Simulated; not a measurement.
# C₃H₉NSi: one molecule under many settings

Aim: run C₃H₉NSi under a spread of inputs, and see what each costs and gives.

Method: the settings change from run to run; program: unnamed code, Gaussian basis.

**1. The molecule**

The structure was relaxed beforehand with PBE0-D4 in a triple-zeta def2 set.

SMILES `C/C(N)=C\[SiH3]`, 14 atoms, charge 0, spin multiplicity 1.

Atoms are counted from 1 here; the program's logs count them from 0.

Bond lengths: C1–C2 1.496 Å, C1–H6 1.089 Å, C1–H7 1.095 Å, C1–H8 1.094 Å, C2–N3 1.376 Å, C2–C4 1.347 Å, N3–H9 1.006 Å, N3–H10 1.006 Å, C4–Si5 1.840 Å, C4–H11 1.089 Å, Si5–H12 1.488 Å, Si5–H13 1.493 Å, Si5–H14 1.493 Å. Angles: C2–C1–H6 111.9°, C2–C1–H7 110.7°, C2–C1–H8 110.4°, H6–C1–H7 107.9°, H6–C1–H8 108.4°, H7–C1–H8 107.6°, C1–C2–N3 113.3°, C1–C2–C4 123.5°, N3–C2–C4 123.2°, C2–N3–H9 116.9°, C2–N3–H10 117.3°, H9–N3–H10 114.3°, C2–C4–Si5 125.7°, C2–C4–H11 117.1°, Si5–C4–H11 117.2°, C4–Si5–H12 108.7°, C4–Si5–H13 113.4°, C4–Si5–H14 113.1° and more.

**2. B97M-V/def2-SVPD**

This run has atoms shaken by 0.15 Å.

in.yaml reads:

```yaml
crystal:
  periodic: [false, false, false]
  atoms:
    - {symbol: C, position_ang: [-1.266438, -0.669047, 0.686316]}
    - {symbol: C, position_ang: [0.433281, -0.360607, 0.627179]}
    - {symbol: N, position_ang: [0.419736, -1.022456, 2.003402]}
    - {symbol: C, position_ang: [0.710504, 0.415697, -0.207525]}
    - {symbol: Si, position_ang: [0.380628, 1.292434, -1.716869]}
    - {symbol: H, position_ang: [-1.933209, 0.076820, -0.289186]}
    - {symbol: H, position_ang: [-1.737324, -1.409785, 0.626554]}
    - {symbol: H, position_ang: [-1.992127, -0.052491, 1.234873]}
    - {symbol: H, position_ang: [1.604557, -1.055294, 2.125162]}
    - {symbol: H, position_ang: [-0.083298, -1.745299, 2.214574]}
    - {symbol: H, position_ang: [1.757377, 0.517102, 0.055823]}
    - {symbol: H, position_ang: [1.384670, 1.610463, -2.394131]}
    - {symbol: H, position_ang: [-0.552026, 2.415962, -1.385679]}
    - {symbol: H, position_ang: [-0.241265, 0.025335, -2.717969]}
basis:
  gaussian: {orbitals: def2-SVPD}
hamiltonian: {xc: {name: B97M-V}}
```

On the command line:

```
dft run in.yaml --threads 4 --pin off --events-out ev --progress --plain --max-ram 10444MiB
```

Output:

```text
Functional definition: B97M-V
  name "B97M-V"
  cite "Mardirossian & Head-Gordon, J. Chem. Phys. 142, 074111 (2015) doi:10.1063/1.4907719"
  cite "Becke, J. Chem. Phys. 107, 8554 (1997) doi:10.1063/1.475007"
  cite "Vydrov & Van Voorhis, J. Chem. Phys. 133, 244103 (2010) doi:10.1063/1.3521275"
  # Of w^i u^j: cxij and so on, Table III.
  parameter cx00 = 1.000
  parameter cx01 = 1.308
  parameter cx02 = 1.901
  parameter cx10 = 0.416
  parameter cx11 = 3.070
  parameter css00 = 1.000
  parameter css02 = -1.855
  parameter css10 = -5.668
  parameter css32 = -20.497
  parameter css42 = -20.364
  parameter cos00 = 1.000
  parameter cos01 = 1.573
  parameter cos03 = -6.298
  parameter cos10 = 2.535
  parameter cos32 = -6.427
  parameter b = 6.0
  parameter c = 0.01
  gx(w, u) = cx00 + cx01*u + cx02*u^2 + (cx10 + cx11*u)*w
  gss(w, u) = css00 + css02*u^2 + css10*w + (css32*w^3 + css42*w^4)*u^2
  gos(w, u) = cos00 + cos01*u + cos03*u^3 + cos10*w + cos32*w^3*u^2
  exchange = spin_sum(e_x_unif_s*gx(b97_w, b97_u_x))
  correlation = spin_sum(e_c_pw_mod_same_spin*gss(b97_w, b97_u_same))
      + integral(e_c_pw_mod_opposite_spin*gos(b97_w_opposite, b97_u_opposite)) + vv10(b, c)
1486 factors; their error is unknown
mean field evaluation 1: about -12595.6208 eV, gradient 6.9e1 eV
mean field evaluation 2: about -12571.6569 eV, gradient 1.1e2 eV
mean field evaluation 4: about -12606.9611 eV, gradient 1.3e1 eV
mean field evaluation 8: about -12607.3508 eV, gradient 3.9e-1 eV
mean field evaluation 16: about -12607.2844 eV, gradient 3.3e-4 eV
mean field -12607.28436457 eV, -463.3091548738 hartree, gradient 1.0e-5 eV, S^2 0.000000; 0 other end points of the search recorded, 0 dependent functions left out
reference -12607.28443941 eV, -463.3091576240 hartree; 24, 24 occupied and 152, 152 virtual orbitals, 1486 factors
Total energy: -12607.28443941 eV, -463.3091576240 hartree
```

Wall time 7.5 s (4 threads, shared host); peak memory 0.33 GiB.

**3. revPBE0/def2-TZVPP**

in.yaml reads:

```yaml
crystal:
  periodic: [false, false, false]
  atoms:
    - {symbol: C, position_ang: [-1.348328, -0.500414, 0.431480]}
    - {symbol: C, position_ang: [0.113274, -0.320099, 0.692163]}
    - {symbol: N, position_ang: [0.511095, -0.803829, 1.917262]}
    - {symbol: C, position_ang: [0.947994, 0.308226, -0.158729]}
    - {symbol: Si, position_ang: [0.469774, 1.074948, -1.761861]}
    - {symbol: H, position_ang: [-1.640547, -0.099193, -0.537888]}
    - {symbol: H, position_ang: [-1.615920, -1.562074, 0.450157]}
    - {symbol: H, position_ang: [-1.937349, 0.002023, 1.204116]}
    - {symbol: H, position_ang: [1.501232, -0.889829, 2.073664]}
    - {symbol: H, position_ang: [-0.037210, -1.543572, 2.321755]}
    - {symbol: H, position_ang: [1.994007, 0.382157, 0.135607]}
    - {symbol: H, position_ang: [1.688884, 1.635671, -2.405118]}
    - {symbol: H, position_ang: [-0.518848, 2.184371, -1.617635]}
    - {symbol: H, position_ang: [-0.140955, 0.102616, -2.716274]}
basis:
  gaussian: {orbitals: def2-TZVPP}
hamiltonian: {xc: {name: revPBE0}}
output: {forces: true}
```

The command is unchanged.

Output, shortened:

```text
Functional definition: revPBE0
  name "revPBE0"
  cite "Zhang & Yang, Phys. Rev. Lett. 80, 890 (1998) doi:10.1103/PhysRevLett.80.890"
  cite "Adamo & Barone, J. Chem. Phys. 110, 6158 (1999) doi:10.1063/1.478522"
  cite "Perdew, Burke & Ernzerhof, Phys. Rev. Lett. 77, 3865 (1996) doi:10.1103/PhysRevLett.77.3865"
[...]
1517 factors; their error is unknown
[...]
mean field -12623.65783324 eV, -463.9108687488 hartree, gradient 3.4e-5 eV, S^2 0.000000; 0 other end points of the search recorded, 0 dependent functions left out
[...]
reference -12623.65787707 eV, -463.9108703597 hartree; 24, 24 occupied and 268, 268 virtual orbitals, 1517 factors
Total energy: -12623.65787707 eV, -463.9108703597 hartree
Atom 0 at    -1.348328    -0.500414     0.431480 Å, force    -0.174160    -0.019996    -0.038249 eV/Å
[...]
Atom 4 at     0.469774     1.074948    -1.761861 Å, force    -0.002959     0.055125    -0.105840 eV/Å
Atom 5 at    -1.640547    -0.099193    -0.537888 Å, force    -0.015111    -0.016792     0.027508 eV/Å
Atom 6 at    -1.615920    -1.562074     0.450157 Å, force    -0.012059     0.002043    -0.000043 eV/Å
Atom 7 at    -1.937349     0.002023     1.204116 Å, force    -0.010041    -0.006545    -0.006185 eV/Å
Atom 8 at     1.501232    -0.889829     2.073664 Å, force    -0.036101    -0.022127     0.005972 eV/Å
Atom 9 at    -0.037210    -1.543572     2.321755 Å, force     0.039577     0.012852    -0.002097 eV/Å
Atom 10 at     1.994007     0.382157     0.135607 Å, force     0.000102     0.000950    -0.001750 eV/Å
Atom 11 at     1.688884     1.635671    -2.405118 Å, force     0.018035     0.011561    -0.016301 eV/Å
Atom 12 at    -0.518848     2.184371    -1.617635 Å, force    -0.009127     0.022750    -0.005892 eV/Å
Atom 13 at    -0.140955     0.102616    -2.716274 Å, force    -0.003449    -0.007614    -0.022937 eV/Å
Dipole moment:    -0.055435    -0.438534     0.482535 e Å
```

Wall time 7 s (4 threads, shared host); peak memory 0.93 GiB.

Largest force 0.223 eV/Å, dipole 3.14 D.

**4. wB97M-V/def2-SVP**

Options: multiplicity 3.

Changes to in.yaml since step 3:

```diff
@@ -18,4 +18,5 @@
 basis:
-  gaussian: {orbitals: def2-TZVPP}
-hamiltonian: {xc: {name: revPBE0}}
+  gaussian: {orbitals: def2-SVP}
+magnetization: {spin_polarized: true, initial_magnetization: 2}
+hamiltonian: {xc: {name: wB97M-V}}
 output: {forces: true}
```

Launched as before.

Output:

```text
Functional definition: wB97M-V
  name "wB97M-V"
  cite "Mardirossian & Head-Gordon, J. Chem. Phys. 144, 214110 (2016) doi:10.1063/1.4952647"
  cite "Becke, J. Chem. Phys. 107, 8554 (1997) doi:10.1063/1.475007"
  cite "Vydrov & Van Voorhis, J. Chem. Phys. 133, 244103 (2010) doi:10.1063/1.3521275"
  # Of w^i u^j: cxij and so on, Table III.
  parameter omega = 0.3/bohr
  parameter cx = 0.15
  parameter cx01 = 1.007
  parameter cx10 = 0.259
  parameter css00 = 0.443
  parameter css04 = -1.437
  parameter css10 = -4.535
  parameter css20 = -3.390
  parameter css43 = 4.278
  parameter cos00 = 1.000
  parameter cos10 = 1.358
  parameter cos20 = 2.924
  parameter cos21 = -8.812
  parameter cos60 = -1.390
  parameter cos61 = 9.142
  parameter b = 6.0
  parameter c = 0.01
  gx(w, u) = 1 - cx + cx01*u + cx10*w
  gss(w, u) = css00 + css04*u^4 + css10*w + css20*w^2 + css43*w^4*u^3
  gos(w, u) = cos00 + cos10*w + (cos20 + cos21*u)*w^2 + (cos60 + cos61*u)*w^6
  exchange = spin_sum(e_x_unif_sr(omega)*gx(b97_w, b97_u_x)) + cx*exact_x_sr(omega) + exact_x_lr(omega)
  correlation = spin_sum(e_c_pw_mod_same_spin*gss(b97_w, b97_u_same))
      + integral(e_c_pw_mod_opposite_spin*gos(b97_w_opposite, b97_u_opposite)) + vv10(b, c)
1214 factors; integrals over basis functions are off by at most 1.2e-3 eV
372 factors; integrals over basis functions are off by at most 7.3e-6 eV
mean field evaluation 1: about -12606.9498 eV, gradient 2.9e1 eV
mean field evaluation 2: about -12608.8564 eV, gradient 2.3e1 eV
mean field evaluation 4: about -12611.5363 eV, gradient 1.1e0 eV
mean field evaluation 8: about -12611.6990 eV, gradient 7.3e-2 eV
mean field evaluation 16: about -12611.6991 eV, gradient 1.1e-3 eV
mean field -12611.69909124 eV, -463.4713930863 hartree, gradient 8.1e-5 eV, S^2 2.005331; 0 other end points of the search recorded, 0 dependent functions left out
the calculation of the forces begins
reference -12611.69913810 eV, -463.4713948085 hartree; 25, 23 occupied and 94, 96 virtual orbitals, 1214 factors
Total energy: -12611.69913810 eV, -463.4713948085 hartree
Atom 0 at    -1.348328    -0.500414     0.431480 Å, force     0.733151     0.126264     0.159720 eV/Å
Atom 1 at     0.113274    -0.320099     0.692163 Å, force    -5.820346    -3.489830     3.974637 eV/Å
Atom 2 at     0.511095    -0.803829     1.917262 Å, force     0.637191     0.447780     0.065674 eV/Å
Atom 3 at     0.947994     0.308226    -0.158729 Å, force     4.724966     3.491678    -4.434965 eV/Å
Atom 4 at     0.469774     1.074948    -1.761861 Å, force     0.477923     0.102996    -0.126073 eV/Å
Atom 5 at    -1.640547    -0.099193    -0.537888 Å, force    -0.175746     0.087764    -0.258555 eV/Å
Atom 6 at    -1.615920    -1.562074     0.450157 Å, force    -0.328465    -0.457303    -0.018165 eV/Å
Atom 7 at    -1.937349     0.002023     1.204116 Å, force    -0.480976     0.172855     0.229742 eV/Å
Atom 8 at     1.501232    -0.889829     2.073664 Å, force     0.430780    -0.116085     0.135768 eV/Å
Atom 9 at    -0.037210    -1.543572     2.321755 Å, force    -0.239937    -0.373795     0.233446 eV/Å
Atom 10 at     1.994007     0.382157     0.135607 Å, force     0.282842     0.082664    -0.027098 eV/Å
Atom 11 at     1.688884     1.635671    -2.405118 Å, force     0.024682    -0.004398     0.022155 eV/Å
Atom 12 at    -0.518848     2.184371    -1.617635 Å, force    -0.146671     0.006218     0.063595 eV/Å
Atom 13 at    -0.140955     0.102616    -2.716274 Å, force    -0.119395    -0.076809    -0.019880 eV/Å
Dipole moment:     0.146687    -0.380647     0.490823 e Å
```

Wall time 12 s (4 threads, shared host); peak memory 0.61 GiB.

Largest force 7.865 eV/Å, dipole 3.07 D, ⟨S²⟩ 2.005.

**5. SVWN5/aug-cc-pVTZ**

This run has the search for lower states set to full.

Changes to in.yaml since step 4:

```diff
@@ -18,5 +18,4 @@
 basis:
-  gaussian: {orbitals: def2-SVP}
-magnetization: {spin_polarized: true, initial_magnetization: 2}
-hamiltonian: {xc: {name: wB97M-V}}
-output: {forces: true}
+  gaussian: {orbitals: aug-cc-pVTZ}
+hamiltonian: {xc: {name: SVWN5}}
+scf: {lower_state_search: full}
```

Same command.

Output:

```text
Functional definition: SVWN5
  name "SVWN5"
  cite "Dirac, Proc. Camb. Phil. Soc. 26, 376 (1930) doi:10.1017/S0305004100016108"
  cite "Slater, Phys. Rev. 81, 385 (1951) doi:10.1103/PhysRev.81.385"
  cite "Vosko, Wilk & Nusair, Can. J. Phys. 58, 1200 (1980) doi:10.1139/p80-159"
  exchange = slater_x
  correlation = vwn5_c
1706 factors; their error is unknown
mean field evaluation 1: about -12532.4328 eV, gradient 9.5e1 eV
mean field evaluation 2: about -12448.5324 eV, gradient 1.8e2 eV
mean field evaluation 4: about -12551.9897 eV, gradient 2.0e1 eV
mean field evaluation 8: about -12552.8908 eV, gradient 4.7e-1 eV
mean field evaluation 16: about -12552.8507 eV, gradient 1.1e-3 eV
mean field -12552.85065320 eV, -461.3087528773 hartree, gradient 4.9e-5 eV, S^2 0.000000; 0 other end points of the search recorded, 0 dependent functions left out
reference -12552.85073274 eV, -461.3087558003 hartree; 24, 24 occupied and 417, 417 virtual orbitals, 1706 factors
Total energy: -12552.85073274 eV, -461.3087558003 hartree
```

Wall time 4.5 s (4 threads, shared host); peak memory 0.91 GiB.

**6. r2SCAN50/ANO-RCC-VTZP**

Options: D4 dispersion.

Changes to in.yaml since step 5:

```diff
@@ -18,4 +18,4 @@
 basis:
-  gaussian: {orbitals: aug-cc-pVTZ}
-hamiltonian: {xc: {name: SVWN5}}
-scf: {lower_state_search: full}
+  gaussian: {orbitals: ANO-RCC-VTZP}
+hamiltonian: {xc: {name: r2SCAN50}, dispersion: d4}
+output: {forces: true}
```

The command is unchanged.

Output, shortened:

```text
Functional definition: r2SCAN50
  name "r2SCAN50"
  cite "Bursch, Neugebauer, Ehlert & Grimme, J. Chem. Phys. 156, 134105 (2022) doi:10.1063/5.0086040"
  cite "Furness, Kaplan, Ning, Perdew & Sun, J. Phys. Chem. Lett. 11, 8208 (2020) doi:10.1021/acs.jpclett.0c02405"
  cite "Furness, Kaplan, Ning, Perdew & Sun, J. Phys. Chem. Lett. 11, 9248 (2020) doi:10.1021/acs.jpclett.0c03077"
  parent r2scan
[...]
1957 factors; their error is unknown
[...]
mean field -12641.26890340 eV, -464.5580636401 hartree, gradient 5.9e-5 eV, S^2 0.000000; 0 other end points of the search recorded, 0 dependent functions left out
[...]
reference -12641.26891458 eV, -464.5580640508 hartree; 24, 24 occupied and 256, 256 virtual orbitals, 1957 factors
Total energy: -12641.36646417 eV, -464.5616489324 hartree
Relativity: scalar
[...]
Atom 4 at     0.469774     1.074948    -1.761861 Å, force    -0.031251     0.020954    -0.066862 eV/Å
Atom 5 at    -1.640547    -0.099193    -0.537888 Å, force     0.101784    -0.126562     0.309543 eV/Å
Atom 6 at    -1.615920    -1.562074     0.450157 Å, force     0.106447     0.330936     0.003178 eV/Å
Atom 7 at    -1.937349     0.002023     1.204116 Å, force     0.212230    -0.158206    -0.230360 eV/Å
Atom 8 at     1.501232    -0.889829     2.073664 Å, force    -0.499364     0.032105    -0.097002 eV/Å
Atom 9 at    -0.037210    -1.543572     2.321755 Å, force     0.269069     0.365177    -0.220858 eV/Å
Atom 10 at     1.994007     0.382157     0.135607 Å, force    -0.341687    -0.034666    -0.063171 eV/Å
Atom 11 at     1.688884     1.635671    -2.405118 Å, force    -0.179064    -0.087643     0.104791 eV/Å
Atom 12 at    -0.518848     2.184371    -1.617635 Å, force     0.150197    -0.172043    -0.009390 eV/Å
Atom 13 at    -0.140955     0.102616    -2.716274 Å, force     0.092010     0.141758     0.153095 eV/Å
Dipole moment:    -0.067715    -0.433555     0.459397 e Å
```

Run time: 19 s. Hardware: 4 threads, shared host; peak memory 1.4 GiB.

Largest force 0.510 eV/Å, dipole 3.05 D.

**7. LC-wPBE/6-31G***

This run has density fitting with cc-pVTZ-jkfit.

Changes to in.yaml since step 6:

```diff
@@ -18,4 +18,4 @@
 basis:
-  gaussian: {orbitals: ANO-RCC-VTZP}
-hamiltonian: {xc: {name: r2SCAN50}, dispersion: d4}
+  gaussian: {orbitals: "6-31G*", fitting: {mean_field: cc-pVTZ-jkfit}}
+hamiltonian: {xc: {name: LC-wPBE}}
 output: {forces: true}
```

The command is unchanged.

Output, shortened:

```text
Functional definition: LC-wPBE
  name "LC-wPBE"
  cite "Vydrov & Scuseria, J. Chem. Phys. 125, 234109 (2006) doi:10.1063/1.2409292"
  cite "Heyd & Scuseria, J. Chem. Phys. 120, 7274 (2004) doi:10.1063/1.1668634"
  cite "Ernzerhof & Perdew, J. Chem. Phys. 109, 3313 (1998) doi:10.1063/1.476928"
  cite "Perdew, Burke & Ernzerhof, Phys. Rev. Lett. 77, 3865 (1996) doi:10.1103/PhysRevLett.77.3865"
  parent pbe
[...]
707 factors; integrals over basis functions are off by at most 1.4e-1 eV
707 factors; integrals over basis functions are off by at most 7.7e-7 eV
[...]
mean field -12618.86866540 eV, -463.7348700771 hartree, gradient 3.6e-5 eV, S^2 0.000000; 0 other end points of the search recorded, 0 dependent functions left out
[...]
reference -12618.86866541 eV, -463.7348700773 hartree; 24, 24 occupied and 73, 73 virtual orbitals, 707 factors
[...]
Atom 4 at     0.469774     1.074948    -1.761861 Å, force    -0.033346     0.035639    -0.083390 eV/Å
Atom 5 at    -1.640547    -0.099193    -0.537888 Å, force    -0.039305     0.011580    -0.047357 eV/Å
Atom 6 at    -1.615920    -1.562074     0.450157 Å, force    -0.009246    -0.020881    -0.014699 eV/Å
Atom 7 at    -1.937349     0.002023     1.204116 Å, force    -0.003625     0.017516     0.011447 eV/Å
Atom 8 at     1.501232    -0.889829     2.073664 Å, force     0.117847    -0.021684     0.029618 eV/Å
Atom 9 at    -0.037210    -1.543572     2.321755 Å, force    -0.045003    -0.094722     0.070273 eV/Å
Atom 10 at     1.994007     0.382157     0.135607 Å, force     0.028479     0.007852     0.025540 eV/Å
Atom 11 at     1.688884     1.635671    -2.405118 Å, force    -0.024004    -0.000204    -0.009734 eV/Å
Atom 12 at    -0.518848     2.184371    -1.617635 Å, force     0.024687    -0.010777    -0.017645 eV/Å
Atom 13 at    -0.140955     0.102616    -2.716274 Å, force     0.016865     0.027503    -0.003566 eV/Å
Dipole moment:    -0.058080    -0.463552     0.461561 e Å
```

Wall time 1.4 s (4 threads, shared host).

Largest force 0.290 eV/Å, dipole 3.15 D.

**8. PBE/cc-pVDZ**

Options: coordinates scaled by 1.25, D3(BJ) with three-body dispersion, high accuracy, the search for lower states set to light.

in.yaml reads:

```yaml
crystal:
  periodic: [false, false, false]
  atoms:
    - {symbol: C, position_ang: [-1.685411, -0.625518, 0.539349]}
    - {symbol: C, position_ang: [0.141593, -0.400124, 0.865204]}
    - {symbol: N, position_ang: [0.638868, -1.004787, 2.396578]}
    - {symbol: C, position_ang: [1.184993, 0.385282, -0.198411]}
    - {symbol: Si, position_ang: [0.587218, 1.343685, -2.202326]}
    - {symbol: H, position_ang: [-2.050684, -0.123992, -0.672360]}
    - {symbol: H, position_ang: [-2.019900, -1.952592, 0.562696]}
    - {symbol: H, position_ang: [-2.421687, 0.002529, 1.505145]}
    - {symbol: H, position_ang: [1.876540, -1.112286, 2.592080]}
    - {symbol: H, position_ang: [-0.046513, -1.929465, 2.902194]}
    - {symbol: H, position_ang: [2.492508, 0.477696, 0.169508]}
    - {symbol: H, position_ang: [2.111104, 2.044589, -3.006398]}
    - {symbol: H, position_ang: [-0.648560, 2.730464, -2.022044]}
    - {symbol: H, position_ang: [-0.176194, 0.128270, -3.395343]}
basis:
  gaussian: {orbitals: cc-pVDZ}
hamiltonian: {xc: {name: PBE}, dispersion: d3bjatm}
accuracy: high
scf: {lower_state_search: light}
output: {forces: true}
```

Same command.

Output, shortened:

```text
Functional definition: PBE
  name "PBE"
  cite "Perdew, Burke & Ernzerhof, Phys. Rev. Lett. 77, 3865 (1996) doi:10.1103/PhysRevLett.77.3865"
  parent pbe
[...]
2901 factors; integrals over basis functions are off by at most 1.2e-8 eV
[...]
mean field -12603.13660401 eV, -463.1567274844 hartree, gradient 9.6e-8 eV, S^2 0.000000; 0 other end points of the search recorded, 0 dependent functions left out
[...]
reference -12603.13660882 eV, -463.1567276614 hartree; 24, 24 occupied and 95, 95 virtual orbitals, 2901 factors
Total energy: -12603.43584917 eV, -463.1677245415 hartree
Atom 0 at    -1.685411    -0.625518     0.539349 Å, force    -0.406685    -0.114668     0.162039 eV/Å
Atom 1 at     0.141593    -0.400124     0.865204 Å, force     1.907431     0.555512    -1.068439 eV/Å
Atom 2 at     0.638868    -1.004787     2.396578 Å, force     0.160118    -0.597617    -1.165028 eV/Å
[...]
Atom 4 at     0.587218     1.343685    -2.202326 Å, force    -0.058266    -0.002218     0.161145 eV/Å
Atom 5 at    -2.050684    -0.123992    -0.672360 Å, force     1.364560    -1.453378     3.666484 eV/Å
Atom 6 at    -2.019900    -1.952592     0.562696 Å, force     1.171653     3.966095    -0.044865 eV/Å
Atom 7 at    -2.421687     0.002529     1.505145 Å, force     2.365919    -1.856929    -2.873641 eV/Å
Atom 8 at     1.876540    -1.112286     2.592080 Å, force    -4.674453     0.013778    -1.213580 eV/Å
Atom 9 at    -0.046513    -1.929465     2.902194 Å, force     2.727759     3.119824    -2.454226 eV/Å
Atom 10 at     2.492508     0.477696     0.169508 Å, force    -4.001951    -0.331392    -1.027315 eV/Å
Atom 11 at     2.111104     2.044589    -3.006398 Å, force    -2.237081    -1.095138     1.285879 eV/Å
Atom 12 at    -0.648560     2.730464    -2.022044 Å, force     1.821317    -2.047379    -0.215169 eV/Å
Atom 13 at    -0.176194     0.128270    -3.395343 Å, force     1.145138     1.736680     1.823643 eV/Å
Dipole moment:    -0.060583    -0.355319     0.297130 e Å
```

It took 5.5 s on 4 threads, shared host; peak memory 0.41 GiB.

Largest force 4.829 eV/Å, dipole 2.24 D.

(Part 1 of 2 ends here.)
